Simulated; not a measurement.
A calculation with the program of Sr3BiP (native input, structure typed inline):

input.yaml

```yaml
crystal:
  lattice:
    - [5.776749, 0.0, 0.0]
    - [0.0, 5.776749, 0.0]
    - [0.0, 0.0, 5.776749]
  atoms:
    - { symbol: Bi, position: [0.0, 0.0, 0.0] }
    - { symbol: Sr, position: [0.5, 0.5, 0.0] }
    - { symbol: Sr, position: [0.0, 0.5, 0.5] }
    - { symbol: Sr, position: [0.5, 0.0, 0.5] }
    - { symbol: P, position: [0.5, 0.5, 0.5] }
hamiltonian:
  xc: lda
  pseudopotentials: { kind: paw_fr }
magnetization:
  noncollinear: true
  spin_orbit: true
kpoints:
  mp_grid: { grid: [5, 5, 5] }
scf:
  occupations: { method: cold, width: 0.05 }
output:
  forces: true
  stress: true
  eigenvalues: true
```

Potentials or basis: built-in PAW.

The run is started by

```sh
$ dft run input.yaml --threads 2 --pin off --max-ram 5120MiB --backend cpu --events-out ev --progress --plain --runs-dir out
```

The cell comes from a database or a generator and needn't be the stable form of this composition.

Question: Write the same calculation in another form: ASE script, structure from a CIF.

Answer: As run:

Contents of run.py:

```python
import json

import ase.io
import numpy as np
from ase.calculators.calculator import CalculationFailed, Calculator
from ase.stress import full_3x3_to_voigt_6_stress
from ase.units import GPa

import dft as az

class DftCalculator(Calculator):
    implemented_properties = ["energy", "free_energy", "forces", "stress", "magmom"]

    def calculate(self, atoms, properties, system_changes):
        super().calculate(atoms, properties, system_changes)
        structure = atoms.copy()
        structure.set_constraint()
        structure.set_momenta(None)
        structure.set_masses(None)
        outcome = (
            az.Crystal.from_ase(structure)
            .calculation()
            .basis(xc_grid=2)
            .kpoints(5, 5, 5)
            .functional("lda")
            .pseudopotentials(kind="paw_fr")
            .spin("noncollinear", soc=True)
            .scf(tolerance=2e-10)
            .occupations(method="cold", width=0.05)
            .forces()
            .stress()
            .run(threads=2)
        )
        if not outcome.report["converged"]:
            raise CalculationFailed("SCF not converged")
        report = outcome.report
        self.results = {
            "free_energy": report["lagrangian_ev"],
            "energy": report["lagrangian_ev"],
            "forces": np.array(report["forces_ev_ang"]),
            "stress": -GPa * full_3x3_to_voigt_6_stress(report["stress_gpa"]),
            "magmom": report["magnetization_mub"],
        }

np.set_printoptions(precision=5, suppress=True, linewidth=110)
atoms = ase.io.read("Sr3BiP.cif")
atoms.info.pop("occupancy", None)
atoms.calc = DftCalculator()
print(f"free energy {atoms.get_potential_energy():.6f} eV")
print("forces (eV/A)", atoms.get_forces(), sep="\n")
print("stress (GPa, Voigt, tension positive)", atoms.get_stress() / GPa, sep="\n")
print(f"moment {atoms.get_magnetic_moment():.4f} muB")
```

File Sr3BiP.cif:

```cif
data_Sr3BiP
_cell_length_a 5.77674900
_cell_length_b 5.77674900
_cell_length_c 5.77674900
_cell_angle_alpha 90.00000000
_cell_angle_beta 90.00000000
_cell_angle_gamma 90.00000000
_space_group_name_H-M_alt 'Pm-3m'
_space_group_name_Hall '-P 4 2 3'
_space_group_IT_number 221
loop_
_space_group_symop_operation_xyz
'x,y,z'
'-x,-y,-z'
'-y,x,z'
'y,-x,-z'
'-x,-y,z'
'x,y,-z'
'y,-x,z'
'-y,x,-z'
'x,-y,-z'
'-x,y,z'
'-y,-x,-z'
'y,x,z'
'-x,y,-z'
'x,-y,z'
'y,x,-z'
'-y,-x,z'
'z,x,y'
'-z,-x,-y'
'z,-y,x'
'-z,y,-x'
'z,-x,-y'
'-z,x,y'
'z,y,-x'
'-z,-y,x'
'-z,x,-y'
'z,-x,y'
'-z,-y,-x'
'z,y,x'
'-z,-x,y'
'z,x,-y'
'-z,y,x'
'z,-y,-x'
'y,z,x'
'-y,-z,-x'
'x,z,-y'
'-x,-z,y'
'-y,z,-x'
'y,-z,x'
'-x,z,y'
'x,-z,-y'
'-y,-z,x'
'y,z,-x'
'-x,-z,-y'
'x,z,y'
'y,-z,-x'
'-y,z,x'
'x,-z,y'
'-x,z,-y'
loop_
_atom_site_label
_atom_site_type_symbol
_atom_site_symmetry_multiplicity
_atom_site_Wyckoff_symbol
_atom_site_fract_x
_atom_site_fract_y
_atom_site_fract_z
_atom_site_occupancy
Bi1 Bi 1 a 0.0000000000 0.0000000000 0.0000000000 1
Sr1 Sr 3 c 0.5000000000 0.5000000000 0.0000000000 1
P1 P 1 b 0.5000000000 0.5000000000 0.5000000000 1
```

Potentials or basis: built-in PAW.

Command:

```console
$ python run.py
```

Both were run:

|  | native input, structure typed inline | ASE script, structure from a CIF |
| --- | --- | --- |
| Pressure | -2.3 GPa | -2.3 GPa |

Keys that steer only the numerical path or the files written may differ.

Time and hardware: of two timed runs behind this (LDA single point with spin-orbit coupling; inputs of 5 atoms), the shorter took 9.4 s of wall time and the longer 10 s, on 2 threads of Arm Neoverse V2. The hosts were shared with other jobs. The program was a development build.
